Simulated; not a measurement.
# The series with 62 electrons, Sm to Ra²⁶⁺

What does a rising nuclear charge do to the levels of a fixed set of electrons? The series is run ion by ion, all in [Xe] 4f6 6s2.

The numbers are computed with a radial shooting solver on a logarithmic mesh, Libxc functionals (scalar-relativistic Kohn-Sham, PBE, spin-polarised, spherical densities, finite nucleus; open shells are filled with parallel spins first), except any that are marked as measured or tabulated.

## (1) Starting point

```
electrons     : 62
ions          : Sm, Gd²⁺, Dy⁴⁺, Er⁶⁺, Yb⁸⁺, Hf¹⁰⁺, W¹²⁺, Os¹⁴⁺, Pt¹⁶⁺, Hg¹⁸⁺, Pb²⁰⁺, Po²²⁺, Rn²⁴⁺, Ra²⁶⁺
configuration : [Xe] 4f6 6s2
```

Outer shells as boxes (Hund's rule):

[Xe] 4f6 6s2
```
[Xe] core
4f [↑ ][↑ ][↑ ][↑ ][↑ ][↑ ][  ]
6s [↑↓]
```

In the logs a row gives level, spin channel, occupation and eigenvalue; Etot, Ekin, Encl (electron-nucleus), Eh (Hartree) and Exc are energies, all in hartree; err is the last residual, it the number of iterations.

## (2) Sm

The run's settings:

```text
Z 62
configuration [Xe] 4f6 6s2
relativity scalar-relativistic
functional pbe,pbe
spin polarised
nucleus finite rms 5.0819 fm
c 137.035999084
```

Output:

```text
1s      1   1.0000       -1715.14618226
2s      1   1.0000        -280.24737362
2p      1   3.0000        -250.00496801
3s      1   1.0000         -61.39974208
3p      1   3.0000         -51.94327721
3d      1   5.0000         -39.12973435
4s      1   1.0000         -12.24608763
4p      1   3.0000          -9.13950836
4d      1   5.0000          -4.78019461
4f      1   6.0000          -0.13485301
5s      1   1.0000          -1.62340974
5p      1   3.0000          -0.87920940
6s      1   1.0000          -0.13497658
1s      2   1.0000       -1715.14614147
2s      2   1.0000        -280.24646575
2p      2   3.0000        -250.00436733
3s      2   1.0000         -61.33230975
3p      2   3.0000         -51.87619625
3d      2   5.0000         -39.07817571
4s      2   1.0000         -12.07572280
4p      2   3.0000          -8.96896758
4d      2   5.0000          -4.60965887
4f      2   0.0000           0.00026396
5s      2   1.0000          -1.52327680
5p      2   3.0000          -0.80451374
6s      2   1.0000          -0.12615162
Etot -10426.749172770915
Ekin 11144.1025530702
Encl -25383.44120736051
Eh 4048.1070870213616
Exc -235.51760550196735
err 9.253894064966159e-10
it 16
```

Highest occupied level: 6s down at -3.433 eV.

From the orbitals of this run (lengths in bohr):

| level | occupation | energy (eV) | <r> | outermost maximum (interpolated) | 90 % within | nodes |
| --- | --- | --- | --- | --- | --- | --- |
| 4d down | 5 | -125.44 | 0.6714 | 0.587 | 1.01 | 1 |
| 5s up | 1 | -44.175 | 1.403 | 1.26 | 2.02 | 4 |
| 5s down | 1 | -41.450 | 1.426 | 1.27 | 2.06 | 4 |
| 5p up | 3 | -23.925 | 1.649 | 1.43 | 2.42 | 3 |
| 5p down | 3 | -21.892 | 1.688 | 1.45 | 2.49 | 3 |
| 6s up | 1 | -3.673 | 4.274 | 3.64 | 6.32 | 5 |
| 4f up | 6 | -3.670 | 0.9933 | 0.614 | 1.74 | 0 |
| 6s down | 1 | -3.433 | 4.419 | 3.77 | 6.53 | 5 |

Radial density 4πr²ρ:

| r (bohr) | 4πr²ρ (e/bohr) |
| --- | --- |
| 0.000941 | 3.274 |
| 0.00151 | 7.082 |
| 0.00240 | 14.50 |
| 0.00382 | 27.80 |
| 0.00612 | 48.45 |
| 0.00973 | 71.07 |
| 0.0155 | 82.37 |
| 0.0246 | 75.14 |
| 0.0395 | 78.88 |
| 0.0628 | 107.0 |
| 0.0998 | 92.02 |
| 0.160 | 88.22 |
| 0.255 | 77.50 |
| 0.405 | 38.23 |
| 0.644 | 40.49 |
| 1.03 | 14.41 |
| 1.64 | 7.188 |
| 2.61 | 1.606 |
| 4.19 | 0.5991 |
| 6.66 | 0.1375 |

## (3) Gd²⁺

The run's settings:

```text
Z 64
configuration [Xe] 4f6 6s2 5d0 6p0 7s0
relativity scalar-relativistic
functional pbe,pbe
spin polarised
nucleus finite rms 5.1569 fm
c 137.035999084
```

Output:

```text
1s      1   1.0000       -1841.94064332
2s      1   1.0000        -304.98453664
2p      1   3.0000        -271.53449829
3s      1   1.0000         -68.46941650
3p      1   3.0000         -58.10433978
3d      1   5.0000         -44.40417803
4s      1   1.0000         -14.68623911
4p      1   3.0000         -11.26155767
4d      1   5.0000          -6.52042936
4f      1   6.0000          -1.36188365
5s      1   1.0000          -2.72036721
5p      1   3.0000          -1.83861436
6s      1   1.0000          -0.67145505
5d      1   0.0000          -0.77049552
6p      1   0.0000          -0.48393158
7s      1   0.0000          -0.26699193
1s      2   1.0000       -1841.94061126
2s      2   1.0000        -304.98282065
2p      2   3.0000        -271.53330141
3s      2   1.0000         -68.37987635
3p      2   3.0000         -58.01523196
3d      2   5.0000         -44.33589527
4s      2   1.0000         -14.47981884
4p      2   3.0000         -11.05713124
4d      2   5.0000          -6.31890385
4f      2   0.0000          -1.17860936
5s      2   1.0000          -2.62238079
5p      2   3.0000          -1.76681490
6s      2   1.0000          -0.65917401
5d      2   0.0000          -0.73928659
6p      2   0.0000          -0.47591103
7s      2   0.0000          -0.26427878
Etot -11269.353435389548
Ekin 12099.511122269527
Encl -27428.585255206497
Eh 4307.498017592942
Exc -247.7773200455194
err 1.965584661132892e-09
it 15
```

The top filled level is 6s down, -17.937 eV.

## (4) Dy⁴⁺

The run's settings:

```text
Z 66
configuration [Xe] 4f6 6s2 5d0 6p0 7s0
relativity scalar-relativistic
functional pbe,pbe
spin polarised
nucleus finite rms 5.2218 fm
c 137.035999084
```

Output:

```text
1s      1   1.0000       -1974.53612232
2s      1   1.0000        -331.36002813
2p      1   3.0000        -294.36656069
3s      1   1.0000         -76.30662283
3p      1   3.0000         -64.94818144
3d      1   5.0000         -50.31562802
4s      1   1.0000         -17.61186909
4p      1   3.0000         -13.83739664
4d      1   5.0000          -8.69067720
4f      1   6.0000          -3.01717092
5s      1   1.0000          -4.11177041
5p      1   3.0000          -3.07166065
6s      1   1.0000          -1.40298678
5d      1   0.0000          -1.74941108
6p      1   0.0000          -1.11977659
7s      1   0.0000          -0.68526165
1s      2   1.0000       -1974.53611073
2s      2   1.0000        -331.35747964
2p      2   3.0000        -294.36474085
3s      2   1.0000         -76.19642527
3p      2   3.0000         -64.83840806
3d      2   5.0000         -50.23171865
4s      2   1.0000         -17.37754181
4p      2   3.0000         -13.60735175
4d      2   5.0000          -8.46576649
4f      2   0.0000          -2.80498726
5s      2   1.0000          -4.01569288
5p      2   3.0000          -3.00073003
6s      2   1.0000          -1.38695576
5d      2   0.0000          -1.71267947
6p      2   0.0000          -1.10780594
7s      2   0.0000          -0.68032482
Etot -12150.923351539763
Ekin 13108.26121006474
Encl -29557.12443183801
Eh 4557.856406664505
Exc -259.91653643100176
err 1.1033687702684968e-08
it 15
```

6s down is the highest filled level (-37.741 eV).

## (5) Er⁶⁺

The run's settings:

```text
Z 68
configuration [Xe] 4f6 6s2 5d0 6p0 7s0
relativity scalar-relativistic
functional pbe,pbe
spin polarised
nucleus finite rms 5.2516 fm
c 137.035999084
```

Output:

```text
1s      1   1.0000       -2113.00176994
2s      1   1.0000        -359.33143006
2p      1   3.0000        -318.42519343
3s      1   1.0000         -84.82913914
3p      1   3.0000         -72.38394958
3d      1   5.0000         -56.77098999
4s      1   1.0000         -20.93178540
4p      1   3.0000         -16.77433447
4d      1   5.0000         -11.20092629
4f      1   6.0000          -5.01485749
5s      1   1.0000          -5.73898434
5p      1   3.0000          -4.52545395
6s      1   1.0000          -2.29702330
5d      1   0.0000          -2.94938867
6p      1   0.0000          -1.91608707
7s      1   0.0000          -1.22719137
1s      2   1.0000       -2113.00177637
2s      2   1.0000        -359.32803940
2p      2   3.0000        -318.42272816
3s      2   1.0000         -84.69907453
3p      2   3.0000         -72.25418011
3d      2   5.0000         -56.67198217
4s      2   1.0000         -20.67392373
4p      2   3.0000         -16.52297709
4d      2   5.0000         -10.95617127
4f      2   0.0000          -4.77684419
5s      2   1.0000          -5.64327208
5p      2   3.0000          -4.45382564
6s      2   1.0000          -2.27754373
5d      2   0.0000          -2.90763044
6p      2   0.0000          -1.90073565
7s      2   0.0000          -1.22026533
Etot -13071.845539469023
Ekin 14172.274245179711
Encl -31776.414766670314
Eh 4804.34193555379
Exc -272.04695353220774
err 5.65514230726916e-09
it 15
```

The top filled level is 6s down, -61.975 eV.

## (6) Yb⁸⁺

The run's settings:

```text
Z 70
configuration [Xe] 4f6 6s2 5d0 6p0 7s0
relativity scalar-relativistic
functional pbe,pbe
spin polarised
nucleus finite rms 5.3108 fm
c 137.035999084
```

Output:

```text
1s      1   1.0000       -2257.45550391
2s      1   1.0000        -388.91398093
2p      1   3.0000        -343.69067182
3s      1   1.0000         -94.01571960
3p      1   3.0000         -80.38130850
3d      1   5.0000         -63.73712016
4s      1   1.0000         -24.61572086
4p      1   3.0000         -20.03971745
4d      1   5.0000         -14.01921770
4f      1   6.0000          -7.32218429
5s      1   1.0000          -7.58354273
5p      1   3.0000          -6.18221193
6s      1   1.0000          -3.34122172
5d      1   0.0000          -4.35020900
6p      1   0.0000          -2.85822601
7s      1   0.0000          -1.88132024
1s      2   1.0000       -2257.45552587
2s      2   1.0000        -388.90974310
2p      2   3.0000        -343.68754017
3s      2   1.0000         -93.86639225
3p      2   3.0000         -80.23199965
3d      2   5.0000         -63.62334912
4s      2   1.0000         -24.33706594
4p      2   3.0000         -19.76970505
4d      2   5.0000         -13.75666439
4f      2   0.0000          -7.06000292
5s      2   1.0000          -7.48694583
5p      2   3.0000          -6.10888086
6s      2   1.0000          -3.31853142
5d      2   0.0000          -4.30352224
6p      2   0.0000          -2.83980623
7s      2   0.0000          -1.87253950
Etot -14032.60262767707
Ekin 15293.608267551352
Encl -34090.81273587736
Eh 5048.813698817687
Exc -284.2118581687468
err 3.5960063354927083e-09
it 15
```

6s down is the highest filled level (-90.302 eV).

## (7) Hf¹⁰⁺

The run's settings:

```text
Z 72
configuration [Xe] 4f6 6s2 5d0 6p0 7s0
relativity scalar-relativistic
functional pbe,pbe
spin polarised
nucleus finite rms 5.347 fm
c 137.035999084
```

Output:

```text
1s      1   1.0000       -2408.06206046
2s      1   1.0000        -420.14436997
2p      1   3.0000        -370.15821908
3s      1   1.0000        -103.86300195
3p      1   3.0000         -88.92621458
3d      1   5.0000         -71.19685095
4s      1   1.0000         -28.65053270
4p      1   3.0000         -23.61728236
4d      1   5.0000         -17.12916203
4f      1   6.0000          -9.92135727
5s      1   1.0000          -9.63719537
5p      1   3.0000          -8.03296514
6s      1   1.0000          -4.52928620
5d      1   0.0000          -5.94118703
6p      1   0.0000          -3.93837395
7s      1   0.0000          -2.64174848
1s      2   1.0000       -2408.06209618
2s      2   1.0000        -420.13928343
2p      2   3.0000        -370.15440066
3s      2   1.0000        -103.69494364
3p      2   3.0000         -88.75772529
3d      2   5.0000         -71.06855463
4s      2   1.0000         -28.35289250
4p      2   3.0000         -23.33036721
4d      2   5.0000         -16.85011387
4f      2   0.0000          -9.63607096
5s      2   1.0000          -9.53877858
5p      2   3.0000          -7.95726700
6s      2   1.0000          -4.50354258
5d      2   0.0000          -5.88960348
6p      2   0.0000          -3.91707224
7s      2   0.0000          -2.63119749
Etot -15033.810752761636
Ekin 16474.810616182083
Encl -36504.45252656629
Eh 5292.2687612544905
Exc -296.43760363192166
err 2.0219640147350864e-09
it 15
```

The top filled level is 6s down, -122.55 eV.

## (8) W¹²⁺

The run's settings:

```text
Z 74
configuration [Xe] 4f6 6s2 5d0 6p0 7s0
relativity scalar-relativistic
functional pbe,pbe
spin polarised
nucleus finite rms 5.3658 fm
c 137.035999084
```

Output:

```text
1s      1   1.0000       -2564.99673086
2s      1   1.0000        -453.06878076
2p      1   3.0000        -397.82980212
3s      1   1.0000        -114.37563194
3p      1   3.0000         -98.01183820
3d      1   5.0000         -79.13996860
4s      1   1.0000         -33.03071023
4p      1   3.0000         -27.49795790
4d      1   5.0000         -20.52108366
4f      1   6.0000         -12.80130359
5s      1   1.0000         -11.89606616
5p      1   3.0000         -10.07253557
6s      1   1.0000          -5.85773348
5d      1   0.0000          -7.71575524
6p      1   0.0000          -5.15180101
7s      1   0.0000          -3.50508904
1s      2   1.0000       -2564.99677904
2s      2   1.0000        -453.06284809
2p      2   3.0000        -397.82527747
3s      2   1.0000        -114.18934557
3p      2   3.0000         -97.82447584
3d      2   5.0000         -78.99732864
4s      2   1.0000         -32.71530227
4p      2   3.0000         -27.19534075
4d      2   5.0000         -20.22642445
4f      2   0.0000         -12.49366035
5s      2   1.0000         -11.79512105
5p      2   3.0000          -9.99401338
6s      2   1.0000          -5.82903698
5d      2   0.0000          -7.65929706
6p      2   0.0000          -5.12773713
7s      2   0.0000          -3.49282281
Etot -16076.134344058573
Ekin 17718.60528588311
Encl -39021.33139037131
Eh 5535.334666796111
Exc -308.7429063664821
err 2.9769249082217162e-09
it 15
```

The top filled level is 6s down, -158.62 eV.

[end of part 1 of 2]

Run times: 14 timed runs behind this took 0.19 to 0.2 s of wall time each (median 0.2 s), on one thread (processor not recorded).
